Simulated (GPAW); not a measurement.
# ZrTiSe4 (P2/m) in GPAW: reference runs

How does ZrTiSe4 come out in PBEsol? The cell is run as given.

Everything below comes from runs of GPAW 26.7.0. Logs are shortened: lines on timing, memory, paths and dates and some standing lists are left out, and cuts for length are marked. The log counts tension as positive stress, the text compression.

### 1 The crystal as given

It takes space group P2/m (No. 10, monoclinic). Conventional cell: a = 6.100 Å, b = 3.669 Å, c = 6.200 Å, α = 90.00°, β = 90.00°, γ = 90.00°. Zr (site symmetry 2/m) is surrounded by 6 Se at 2.55 to 2.61 Å. Se (site symmetry m) has 1 Zr at 2.55 Å and 2 Ti at 2.61 Å as nearest neighbours. Around Se (site symmetry m) lie 1 Ti at 2.55 Å and 2 Zr at 2.61 Å. Around Ti (site symmetry 2/m) lie 6 Se at 2.55 to 2.61 Å.

### 2 Single point, PBEsol

run.py reads:

```python
from ase import Atoms
from ase.dft.bandgap import bandgap
from ase.io import write
from ase.units import GPa
from gpaw import GPAW, PW, setup_paths

setup_paths.insert(0, '.')

atoms = Atoms(['Zr', 'Se', 'Se', 'Se', 'Se', 'Ti'],
              cell=[[6.1, 0.0, 0.0],
                    [0.0, 3.669, 0.0],
                    [0.0, 0.0, 6.2]],
              scaled_positions=[[0.0, 0.5, 0.5],
                                [0.75, 0.5, 0.17],
                                [0.25, 0.5, 0.83],
                                [0.75, 0.0, 0.67],
                                [0.25, 0.0, 0.33],
                                [0.0, 0.0, 0.0]],
              pbc=True)

calc = GPAW(mode=PW(600),
            xc='PBEsol',
            kpts={'size': (5, 7, 5), 'gamma': True},
            occupations={'name': 'fermi-dirac', 'width': 0.05},
            nbands=43,
            convergence={'density': 1e-05, 'energy': 1e-05},
            maxiter=150,
            txt='gpaw.txt')
atoms.calc = calc
energy = atoms.get_potential_energy()
forces = atoms.get_forces()
stress = atoms.get_stress()
calc.write('gs.gpw')
write('result.traj', atoms)
print(f'Energy: {energy:.6f} eV')
print('Forces (eV/A):')
print(forces.round(4))
print('Stress (GPa):', (stress / GPa).round(3))
print('Fermi level:', round(calc.get_fermi_level(), 4), 'eV')
print(f'Gap: {bandgap(calc)[0]:.4f} eV, direct: {bandgap(calc, direct=True)[0]:.4f} eV')
```

Potentials or basis: PAW data sets generated in the run's folder for this functional, pw.

The run is started by

```bash
gpaw-setup -f PBEsol Se Ti Zr
OMP_NUM_THREADS=1 python run.py
```

gpaw.txt:

```text
__  _  _
 | _ |_)|_||  |
 |__||  | ||/\| - 26.7.0

Input parameters:
  mode=PW(ecut=600.0),
  convergence={'density': 1e-05, 'energy': 1e-05},
  kpts=MonkhorstPack(size=(5, 7, 5), gamma=True),
  maxiter=150,
  nbands=43,
  occupations=Occupations(name='fermi-dirac', width=0.05),
  xc=XC(name='PBEsol')

Diagonalizing LCAO Hamiltonian
Converting LCAO to pw mode
   .--------------.
  /|              |
 * |  Se          |
 | |              |
 | |              |
 |Zr        Se    |
 | |              |
 | | Se           |
 | .---------Se---.
 |/              /
 Ti-------------*

Atoms  # Å, Bohr magnetons
|   | symbol |        x |        y |        z |    initial magnetic moments |
|---|--------|----------|----------|----------|-----------------------------|
| 0 |     Zr | 0.000000 | 1.834500 | 3.100000 | ( 0.0000,  0.0000,  0.0000) |
| 1 |     Se | 4.575000 | 1.834500 | 1.054000 | ( 0.0000,  0.0000,  0.0000) |
| 2 |     Se | 1.525000 | 1.834500 | 5.146000 | ( 0.0000,  0.0000,  0.0000) |
| 3 |     Se | 4.575000 | 0.000000 | 4.154000 | ( 0.0000,  0.0000,  0.0000) |
| 4 |     Se | 1.525000 | 0.000000 | 2.046000 | ( 0.0000,  0.0000,  0.0000) |
| 5 |     Ti | 0.000000 | 0.000000 | 0.000000 | ( 0.0000,  0.0000,  0.0000) |

Unit cell  # Å
| periodic |        x |        y |        z |  lengths |    angles |
|----------|----------|----------|----------|----------|-----------|
|      yes | 6.100000 | 0.000000 | 0.000000 | 6.100000 | 90.000000 |
|      yes | 0.000000 | 3.669000 | 0.000000 | 3.669000 | 90.000000 |
|      yes | 0.000000 | 0.000000 | 6.200000 | 6.200000 | 90.000000 |

Number of symmetries: 4
Symmetry operations  # r_c * U_cc + t_c -> r_c
|   | kind |            matrix            |
|---|------|------------------------------|
| 0 |  E   |  1, 0, 0,  0, 1, 0,  0, 0, 1 |
| 1 |  σ   |  1, 0, 0,  0,-1, 0,  0, 0, 1 |
| 2 |  C2  | -1, 0, 0,  0, 1, 0,  0, 0,-1 |
| 3 |  i   | -1, 0, 0,  0,-1, 0,  0, 0,-1 |

BZ-sampling:
  Number of BZ points: 175
  Number of IBZ points: 52

  Monkhorst-Pack size: [5, 7, 5]
  Monkhorst-Pack shift: [0, 0, 0]

K-points  # in reciprocal-cell coordinates
|     |                                coordinates |     weight |
|-----|--------------------------------------------|------------|
|   0 | (  0.00000000,   0.00000000,   0.00000000) | 0.00571429 |
|   1 | (  0.00000000,   0.00000000,   0.20000000) | 0.01142857 |
|   2 | (  0.00000000,   0.00000000,   0.40000000) | 0.01142857 |
|   3 | (  0.00000000,   0.14285714,   0.00000000) | 0.01142857 |
|   4 | (  0.00000000,   0.14285714,   0.20000000) | 0.02285714 |
|   5 | (  0.00000000,   0.14285714,   0.40000000) | 0.02285714 |
|   6 | (  0.00000000,   0.28571429,   0.00000000) | 0.01142857 |
|   7 | (  0.00000000,   0.28571429,   0.20000000) | 0.02285714 |
|   8 | (  0.00000000,   0.28571429,   0.40000000) | 0.02285714 |
|   9 | (  0.00000000,   0.42857143,   0.00000000) | 0.01142857 |
| ... |                                            |            |
|  51 | (  0.40000000,   0.42857143,   0.40000000) | 0.02285714 |

Plane wave coefficients: 4660
Cutoff: 600.0 eV

Spin-components: 1 (collinear spins)
Bands:           43
Projectors:      32
Spin-degeneracy: 2
Datatype:        complex128

Parallelization:
  kpt:    1
  domain: 1
  band:   1

Density:
  Valence electrons: 48.0
  Components: 1
  Grid points: [35 21 36]
  Charge: 0.0  # |e|

Potential:
  Grid points: [35 21 36]

species:
  Zr:
    name:    Zirconium
    Z:       40.0
    valence: 12
    core:    28
    charge:  0.0  # [|e|]
    compensation charges:
      type: gauss
      rc: 0.40  # [Å]
      lmax: 2
    cutoffs:
      filter: 2.39  # [Å]
      core: 1.59  # [Å]
    projectors
    | kind |    occ | energy [eV] | rcut [Å] |
    |------|--------|-------------|----------|
    |   4s |  2.000 |     -54.429 |    1.323 |
    |   5s |  2.000 |      -4.463 |    1.323 |
    |   4p |  6.000 |     -32.434 |    1.334 |
    |   5p |  0.000 |      -1.454 |    1.334 |
    |   4d |  2.000 |      -3.613 |    1.244 |
    |    d |        |      23.598 |    1.244 |

    Using partial waves for Zr as LCAO basis

  Se:
    name:    Selenium
    Z:       34.0
    valence: 6
    core:    28
    charge:  0.0  # [|e|]
    compensation charges:
      type: gauss
      rc: 0.27  # [Å]
      lmax: 2
    cutoffs:
      filter: 1.77  # [Å]
      core: 2.67  # [Å]
    projectors
    | kind |    occ | energy [eV] | rcut [Å] |
    |------|--------|-------------|----------|
    |   4s |  2.000 |     -17.281 |    0.847 |
    |   4p |  4.000 |      -6.511 |    1.005 |
    |    s |        |       9.930 |    0.847 |
    |    p |        |      20.700 |    1.005 |
    |    d |        |       0.000 |    0.847 |

    Using partial waves for Se as LCAO basis

  Ti:
    name:    Titanium
    Z:       22.0
    valence: 12
    core:    10
    charge:  0.0  # [|e|]
    compensation charges:
      type: gauss
      rc: 0.38  # [Å]
      lmax: 2
    cutoffs:
      filter: 2.23  # [Å]
      core: 1.02  # [Å]
    projectors
    | kind |    occ | energy [eV] | rcut [Å] |
    |------|--------|-------------|----------|
    |   3s |  2.000 |     -62.441 |    1.270 |
    |   4s |  2.000 |      -4.477 |    1.270 |
    |   3p |  6.000 |     -38.776 |    1.058 |
    |   4p |  0.000 |      -1.449 |    1.058 |
    |   3d |  2.000 |      -4.275 |    1.058 |
    |    d |        |      22.937 |    1.058 |

    Using partial waves for Ti as LCAO basis

Reference energy: -385268.924949  # eV

eigensolver:
  PPCG
  Converge bands: occupied
  niter=2

density mixing:
  MSR1-Mixer
  Pratt-step length: 0.05
  Maximum mixing coefficient: 0.75
  Old densities: 10
  SVD Regularization: 0.005
  Good broyden scale: 1.0
  Trust region scale: 1.0
  Backstep threshold: 4.0
  History deletion threshold: 6.0
  Fourier metric: weight=20.0, sigma=0.015

occupation numbers:
  Fermi-Dirac:
    width: 0.0500  # eV

poisson solver:
  ecut: 4800.0  # eV

xc functional:
  name: PBEsol with 2 nearest neighbor stencil

convergence criteria:
- Maximum integral of absolute [dens]ity change: 1e-05 electrons / valence electron
- Maximum [total energy] change in last 3 cyles: 1e-05 eV / valence electron
- Maximum integral of absolute [eigenst]ate change: 4e-08 eV^2 / valence electron
maximum number of iterations: 150

SCF iterations
|iter     | |      energy | eigst |  dens |
|---------|-|-------------|-------|-------|
|iter:   1| |  -38.395881 | +0.19 |       |
|iter:   2| |  -38.233957 | -1.66 | -1.13 |
|iter:   3| |  -37.734085 | -1.76 | -1.19 |
|iter:   4| |  -37.648558 | -2.18 | -1.44 |
|iter:   5| |  -37.642732 | -2.89 | -1.71 |
|iter:   6| |  -37.654382 | -2.75 | -1.94 |
|iter:   7| |  -37.635562 | -3.06 | -2.15 |
|iter:   8| |  -37.635584 | -4.79 | -3.06 |
|iter:   9| |  -37.635575c| -5.92 | -3.58 |
|iter:  10| |  -37.635580c| -6.79 | -3.95 |
|iter:  11| |  -37.635581c| -7.83c| -4.55 |
|iter:  12| |  -37.635582c| -8.11c| -5.08c|

Converged in 12 steps
Energy contributions relative to reference atoms: (reference = -385268.924949)

Energy contributions:
  Kinetic:          53.836084
  Coulomb:         -55.772073
  Zero:              0.330718
  External:          0.000000
  Xc:              -36.023745
  Entropy:          -0.013131
  Spinorbit:         0.000000
  ----------------------------
  Free energy:     -37.642147
  Extrapolated:    -37.635582

dipole moment: (-41.792175, -38.772517, -19.842540)  # |e|*Ang

Fermi level: 6.163
Eigenvalues  # (at kpt = [0.000, 0.000, 0.000])
| band index |      eig [eV] | occ [0-2] |
|------------|---------------|-----------|
|          0 |       -51.408 |     2.000 |
|        ... |               |           |
|         14 |         2.705 |     2.000 |
|         15 |         3.213 |     2.000 |
|         16 |         3.325 |     2.000 |
|         17 |         3.648 |     2.000 |
|         18 |         3.656 |     2.000 |
|         19 |         3.675 |     2.000 |
[... 8 lines left out ...]
|         28 |         8.016 |     0.000 |
|         29 |         8.654 |     0.000 |
|        ... |               |           |
|         42 |        16.259 |     0.000 |

No gap
No difference between direct/indirect transitions

Forces  # eV/Ang
|        x |       y |        z |
|----------|---------|----------|
|  0.00000 | 0.00000 |  0.00000 |  # Zr   0
| -0.37178 | 0.00000 | -1.11487 |  # Se   1
|  0.37178 | 0.00000 |  1.11487 |  # Se   2
| -0.75208 | 0.00000 |  0.62629 |  # Se   3
|  0.75208 | 0.00000 | -0.62629 |  # Se   4
|  0.00000 | 0.00000 |  0.00000 |  # Ti   5

Stress tensor  # eV/Ang^3
|         x |        y |         z |
|-----------|----------|-----------|
| -0.019788 | 0.000000 | -0.010674 |
|  0.000000 | 0.001188 |  0.000000 |
| -0.010674 | 0.000000 | -0.015958 |

# Writing to gs.gpw (mode='')
```

stdout:

```text
Energy: -37.635582 eV
Forces (eV/A):
[[ 0.      0.      0.    ]
 [-0.3718  0.     -1.1149]
 [ 0.3718  0.      1.1149]
 [-0.7521  0.      0.6263]
 [ 0.7521  0.     -0.6263]
 [ 0.      0.      0.    ]]
Stress (GPa): [-3.17   0.19  -2.557  0.    -1.71   0.   ]
Fermi level: 6.1625 eV
Gap: 0.0000 eV, direct: 0.0000 eV
```

It took 3.7 min on 1 thread of Arm Neoverse V2, shared host; peak memory 0.42 GiB.

What came out:

| Quantity | Value |
| --- | --- |
| Free energy | -37.6421 eV |
| Pressure | 1.8 GPa |
| Largest force | 1.175 eV/Å |
| Band gap on the k mesh | none (metal or under the smearing width) |

Forces in eV/Å, atoms in the order of the input:
```
Zr   0.000  0.000  0.000
Se  -0.372  0.000 -1.115
Se   0.372  0.000  1.115
Se  -0.752  0.000  0.626
Se   0.752  0.000 -0.626
Ti   0.000  0.000  0.000
```

Caveat: this functional lacks dispersion, which binds the layers, so the pressure and a relaxed spacing across them are unreliable; forces of over 1 eV/Å show positions far from the minimum, so gaps and moduli don't describe the material at rest.
